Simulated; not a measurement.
# AgPt2: reference runs

Reference runs on AgPt2: the cell as given.

Everything below comes from runs of the program. Logs are shortened: lines on timing, memory, paths and dates and some standing lists are left out, and cuts for length are marked.

## (1) The cell of the first run

The cell holds a slab with vacuum, 6 atoms: a = 2.770 Å, b = 2.770 Å, c = 26.749 Å, α = 90.00°, β = 90.00°, γ = 120.00°.

## (2) Single point, PBE (the (0 0 1) slab of AgPt4, cut from the database cell, not relaxed)

File input.yaml:

```yaml
crystal:
  lattice:
    - [2.7701205287, 0.0, 0.0]
    - [-1.3850602643, 2.3989947493, 0.0]
    - [0.0, 0.0, 26.7494492106]
  atoms:
    - { symbol: Ag, position: [0.6666666667, 0.3333333333, 0.2803796049] }
    - { symbol: Pt, position: [0.0, 0.0, 0.3697357512] }
    - { symbol: Pt, position: [0.3333333333, 0.6666666667, 0.4568007078] }
    - { symbol: Pt, position: [0.6666666666, 0.3333333333, 0.5431992922] }
    - { symbol: Pt, position: [0.0, 0.0, 0.6302642488] }
    - { symbol: Ag, position: [0.3333333333, 0.6666666667, 0.7196203951] }
hamiltonian:
  xc: pbe
  pseudopotentials: { kind: paw }
kpoints:
  mp_grid: { grid: [11, 11, 1] }
scf:
  occupations: { method: fermi_dirac, width: 0.05 }
output:
  forces: true
  eigenvalues: true
efield:
  axis: 3
  dipole_correction: true
  ramp_width: 0.04
```

Potentials or basis: built-in PAW.

Run with:

```sh
> dft run input.yaml --threads 4 --pin off --max-ram 11264MiB --backend cpu --events-out ev --progress --plain --runs-dir out
```

Output:

```text
Warning: RAYON_NUM_THREADS=4 ignored (pool sized by the plan → 4); use --threads N
Engine: dft, aarch64-unknown-linux-gnu
Pseudopotentials: kind: paw
Pseudopotential: Ag, paw, valence charge 19, recommended cutoff 420 eV (normal), Ag.paw
Pseudopotential: Pt, paw, valence charge 18, recommended cutoff 420 eV (normal), Pt.paw
Functional definition: PBE
  parameter kappa = 0.804
  parameter beta = 0.06672455060314922
  exchange = pbe_x(kappa = kappa, mu = beta*pi^2/3)
  correlation = pbe_c(beta = beta)
Crystal: 6 atoms, lattice volume = 177.764 Å³
Basis set: ecut = 420 eV, 3485 PW (Γ), exchange–correlation on 40×40×360 points (8 copies of the dense FFT grid, shifted against one another)
Bands: 66, of which v1, the nominal top of the filled ones, is band 55 counted from 1 (54 counted from 0)
Symmetry: 6 space group operations
k-points: 16 of 121 (time reversal used)
Non-local potential: Ag, projectors of the file, l = 0: 3, l = 1: 2, l = 2: 2, l = 3: 1
Non-local potential: Pt, projectors of the file, l = 0: 3, l = 1: 2, l = 2: 2, l = 3: 1
PAW form: soft (Blöchl's): semilocal exchange-correlation on the pseudo side does not see the compensation charge
PAW one-centre angular grid: Ag, 590 points (default); XC on 64 Gauss nodes
PAW one-centre angular grid: Pt, 590 points (default); XC on 64 Gauss nodes
Initial density: superposition of atomic densities (neutral atoms: chi_scale 0, normalization atom), corrected by the library's trained network
Initial wavefunctions: pseudopotential atomic-orbital guess
Functional: x = pbe(κ = 0.804, μ = 0.2195149727645171), c = pbe(β = 0.06672455060314922)
SCF iter   1: F=—  HF=-65272.417947 eV  |F-HF|=—  |Δ(HF+E_count)|=         —  Δρ=4.47e-3  dr2=9.84e-2  ethr=1.77e-3  p=0.000 e·Å  D=1.07e-13 V/Å  ΔV_dip=-0.00 eV  dr2_dipole=2.96e-6  V_vac-E_F(+/−)=4.66/4.66 eV  ⟨swp⟩=7.4  Hψ=4255  notcnv=0  defer=10
efield: sawtooth ramp at fractional position 0.9800 (placed from the atoms, in the widest stretch of the axis that holds none; the zero of the levels goes with the place), width 0.0400; the density the first Hamiltonian is built on has a dipole p = 0.000 e·Å; the dipole correction subtracts the counter field D = 1.07e-13 V/Å, which shifts the + side's vacuum level by -0.00 eV against the − side's; the planar-averaged density in the ramp window peaks in size at 6.0e-5 e/Å³
preconditioner: auto → LDOS  [metal: Δε(μ)=0.033 eV  Ē_g=8.369 eV  σ=0.050 eV  W_gap=0.16  n_scr=20 (ndim 8)  ℏωp=21.9 eV  f_vac=0.443  D(μ)=7.73/eV (n_scr^D=76)  β→1.0]
SCF iter   2: F=—  HF=-65272.428070 eV  |F-HF|=—  |Δ(HF+E_count)|=   1.01e-2  Δρ=2.47e-3  dr2=3.53e-2  ethr=8.94e-5  p=0.000 e·Å  D=4.06e-6 V/Å  ΔV_dip=-0.00 eV  dr2_dipole=2.82e-6  V_vac-E_F(+/−)=4.77/4.77 eV  ⟨swp⟩=3.1  Hψ=2203  notcnv=0  defer=57
SCF iter   3: F=—  HF=-65272.424376 eV  |F-HF|=—  |Δ(HF+E_count)|=   3.69e-3  Δρ=1.27e-3  dr2=1.51e-2  ethr=3.21e-5  p=-0.000 e·Å  D=-5.67e-8 V/Å  ΔV_dip=0.00 eV  dr2_dipole=6.65e-7  V_vac-E_F(+/−)=4.78/4.78 eV  ⟨swp⟩=2.0  Hψ=1609  notcnv=0  defer=57
SCF iter   4: F=—  HF=-65272.423318 eV  |F-HF|=—  |Δ(HF+E_count)|=   1.06e-3  Δρ=6.70e-4  dr2=4.27e-3  ethr=1.38e-5  p=-0.000 e·Å  D=-1.66e-6 V/Å  ΔV_dip=0.00 eV  dr2_dipole=6.33e-8  V_vac-E_F(+/−)=4.77/4.77 eV  ⟨swp⟩=1.9  Hψ=1284  notcnv=0  defer=57
SCF iter   5: F=—  HF=-65272.423135 eV  |F-HF|=—  |Δ(HF+E_count)|=   1.84e-4  Δρ=2.38e-4  dr2=4.16e-4  ethr=3.88e-6  p=-0.000 e·Å  D=-4.20e-7 V/Å  ΔV_dip=0.00 eV  dr2_dipole=1.05e-10  V_vac-E_F(+/−)=4.76/4.76 eV  ⟨swp⟩=1.9  Hψ=1259  notcnv=0  defer=57
SCF iter   6: F=—  HF=-65272.423097 eV  |F-HF|=—  |Δ(HF+E_count)|=   3.77e-5  Δρ=5.39e-5  dr2=3.03e-5  ethr=3.78e-7  p=-0.000 e·Å  D=-6.07e-7 V/Å  ΔV_dip=0.00 eV  dr2_dipole=1.30e-8  V_vac-E_F(+/−)=4.76/4.76 eV  ⟨swp⟩=2.2  Hψ=1511  notcnv=0  defer=57
SCF iter   7: F=—  HF=-65272.423138 eV  |F-HF|=—  |Δ(HF+E_count)|=   4.10e-5  Δρ=2.31e-5  dr2=3.36e-6  ethr=2.75e-8  p=-0.000 e·Å  D=-9.86e-8 V/Å  ΔV_dip=0.00 eV  dr2_dipole=4.84e-9  V_vac-E_F(+/−)=4.75/4.75 eV  ⟨swp⟩=2.2  Hψ=1458  notcnv=0  defer=57
SCF iter   8: F=—  HF=-65272.423138 eV  |F-HF|=—  |Δ(HF+E_count)|=   3.30e-7  Δρ=7.11e-6  dr2=3.53e-7  ethr=3.05e-9  p=0.000 e·Å  D=6.03e-8 V/Å  ΔV_dip=-0.00 eV  dr2_dipole=5.21e-10  V_vac-E_F(+/−)=4.75/4.75 eV  ⟨swp⟩=1.8  Hψ=1307  notcnv=0  defer=57
SCF iter   9: F=-65272.423138 eV  HF=-65272.423138 eV  |F-HF|=1.38e-8  |Δ(HF+E_count)|=   1.25e-7  Δρ=2.45e-6  dr2=3.25e-8  ethr=9.09e-11  p=0.000 e·Å  D=7.16e-8 V/Å  ΔV_dip=-0.00 eV  dr2_dipole=3.48e-11  V_vac-E_F(+/−)=4.75/4.75 eV  ⟨swp⟩=13.1  Hψ=4796  notcnv=0
SCF 1 converged in 9 iterations: F = -65272.423138 eV  dr2 = 3.25e-8
SCF converged after 9 iterations
Free energy (F): -65272.423138 eV
Harris-Foulkes:  -65272.423138 eV  (|F-HF|=1.38e-8)
Internal energy: -65272.357260 eV  (E = F + TS)
E sigma→0 (E₀):  -65272.390199 eV
Entropy (-TS):   -0.065878 eV (-10.980 meV/atom)
Fermi energy:    8.924356 eV
Dipole field:    D = -0.000008 V/Å  (p = -0.000008 e·Å, saw-weighted, corrected)
Work function:   Φ+ = 4.7559 eV   Φ− = 4.7556 eV
Levels:          The Fermi level and band energies are counted from a zero that moves with the ramp; work functions are not
--- Per-component energies (eV) ---
  E_band       = -2306.631761
  E_kinetic    = 3606.177855
  E_local      = -175699.814272  (includes V_loc(G=0)·N_el)
  E_nonlocal   = 959.921182
  E_hartree    = 86242.655578
  E_xc         = -1416.522577
  E_vxc        = -1680.638985  (∫ρ·V_xc dr)
  E_paw        = -45620.492651  (= ΣΔE_a)
  E_vpaw       = -1977.665130  (= ΣTr[D̂ρ^β])
  E_aug_tail   = 0.001427  (compensation charges beyond the density's cutoff)
  E_efield     = 0.000000  (sawtooth field / dipole correction)
  E_vefield    = 0.000000  (∫n·V_field dr)
  E_ewald      = 66655.716198
  E_smearing   = -0.065878  (= −TS)
  E_closure    = -0.000000  (closes the sum)
  Σ components = -65272.423138   (vs F -65272.423138, Δ=0.00e0)
--- Forces (eV/Å), atoms counted from 1 ---
  atom   1  Ag     0.00000000     0.00000000    -0.10759256
  atom   2  Pt     0.00000000     0.00000000    -0.03714251
  atom   3  Pt    -0.00000000     0.00000000     0.06535882
  atom   4  Pt     0.00000000    -0.00000000    -0.06535981
  atom   5  Pt    -0.00000000     0.00000000     0.03714362
  atom   6  Ag    -0.00000000    -0.00000000     0.10759228
  max |Σ_I F_I| component: 1.71e-7 eV/Å
--- Band table (eV; the first three rows and the last of 16) ---
  k-point 0: bands = ["-89.4520", "-89.4384", "-89.1331", "-89.1331", "-82.6212", "-82.6212", "-46.0578", "-46.0578", "-46.0242", "-46.0242", "-46.0242", "-46.0242", "-43.7631", "-43.5679", "-43.5193", "-43.5193", "-43.4910", "-43.4910", "-43.2384", "-43.2384", "-43.2383", "-43.2383", "-43.2330", "-43.2206", "-0.6066", "0.3401", "1.3067", "1.7675", "2.6100", "2.6106", "4.6004", "4.6004", "4.6004", "4.6004", "4.6701", "4.7517", "5.0741", "5.3939", "5.3946", "5.3946", "5.5038", "5.5038", "5.5997", "5.5997", "5.6108", "5.6108", "6.1280", "6.1280", "6.1743", "6.1743", "6.7159", "7.4417", "7.4417", "7.7381", "7.7381", "8.3315", "8.3315", "8.4963", "8.8184", "8.8184", "9.0039", "13.3267", "13.4598", "14.6799", "15.1889", "16.7628"]
  k-point 1: bands = ["-89.4500", "-89.4369", "-89.1313", "-89.1313", "-82.6195", "-82.6195", "-46.0558", "-46.0558", "-46.0405", "-46.0405", "-46.0283", "-46.0283", "-43.7557", "-43.5781", "-43.5371", "-43.5275", "-43.5207", "-43.4974", "-43.2674", "-43.2672", "-43.2455", "-43.2454", "-43.2293", "-43.2187", "-0.3153", "0.6222", "1.5886", "2.0452", "2.8314", "2.8337", "4.4995", "4.5036", "4.5881", "4.7418", "4.7418", "4.7421", "5.0857", "5.1099", "5.2287", "5.3591", "5.5059", "5.5846", "5.5903", "5.6234", "5.6855", "5.7702", "5.9333", "5.9697", "6.1901", "6.2755", "6.3746", "7.2461", "7.3044", "7.6932", "7.7458", "8.0561", "8.3332", "8.5417", "8.8345", "9.3782", "10.3041", "13.5482", "13.6352", "14.8892", "15.2745", "16.9445"]
  k-point 2: bands = ["-89.4445", "-89.4328", "-89.1265", "-89.1265", "-82.6150", "-82.6150", "-46.0841", "-46.0841", "-46.0503", "-46.0503", "-46.0391", "-46.0391", "-43.7376", "-43.6422", "-43.5979", "-43.5491", "-43.5485", "-43.5149", "-43.3444", "-43.3425", "-43.2647", "-43.2646", "-43.2210", "-43.2144", "0.4865", "1.3670", "2.2899", "2.7313", "3.3139", "3.3293", "4.2154", "4.3595", "4.3971", "4.5820", "4.6228", "4.8849", "4.9503", "5.0856", "5.1353", "5.1362", "5.3512", "5.4876", "5.5803", "5.6711", "5.6885", "5.7367", "6.0474", "6.1367", "6.2279", "6.5605", "6.7441", "6.8916", "7.2135", "7.6103", "7.7226", "8.3226", "8.3445", "8.8669", "9.2487", "10.5191", "11.9091", "14.1144", "14.2248", "15.5029", "15.6335", "17.5114"]
  k-point 15: bands = ["-89.4207", "-89.4193", "-89.1080", "-89.1080", "-82.5975", "-82.5975", "-46.1853", "-46.1853", "-46.1464", "-46.1464", "-46.0292", "-46.0292", "-43.8199", "-43.7973", "-43.7511", "-43.7134", "-43.6099", "-43.5915", "-43.5081", "-43.5039", "-43.4491", "-43.4441", "-43.1954", "-43.1950", "3.3464", "3.5003", "3.7230", "3.7540", "3.9494", "3.9494", "3.9702", "4.1487", "4.2775", "4.4758", "4.4943", "4.6073", "4.6132", "4.8189", "4.8517", "5.0051", "5.0206", "5.4096", "5.5348", "6.2004", "6.2101", "6.7033", "6.7148", "6.8106", "7.2262", "7.4074", "8.2227", "8.5259", "8.6302", "8.8197", "13.1516", "13.2070", "13.4195", "13.7059", "14.0363", "14.8728", "15.0029", "15.3181", "15.8090", "15.8936", "16.6726", "16.7764"]
```

Wall time 8.6 s (4 threads of Arm Neoverse N1, shared host); peak memory 0.59 GiB.

What came out:

| Property | Result |
| --- | --- |
| Free energy | -65272.4231 eV |
| Largest force | 0.108 eV/Å |
| Band gap on the k mesh | none (metal or under the smearing width) |
| Work function of the upper face | 4.76 eV |
| Work function of the lower face | 4.76 eV |
| Dipole across the slab | 0.000 e·Å |

Forces in eV/Å, atoms in the order of the input:
```
Ag   0.000  0.000 -0.108
Pt   0.000  0.000 -0.037
Pt   0.000  0.000  0.065
Pt   0.000  0.000 -0.065
Pt   0.000  0.000  0.037
Ag   0.000  0.000  0.108
```

The run has no spin-orbit coupling, so splittings on Pt are missing.
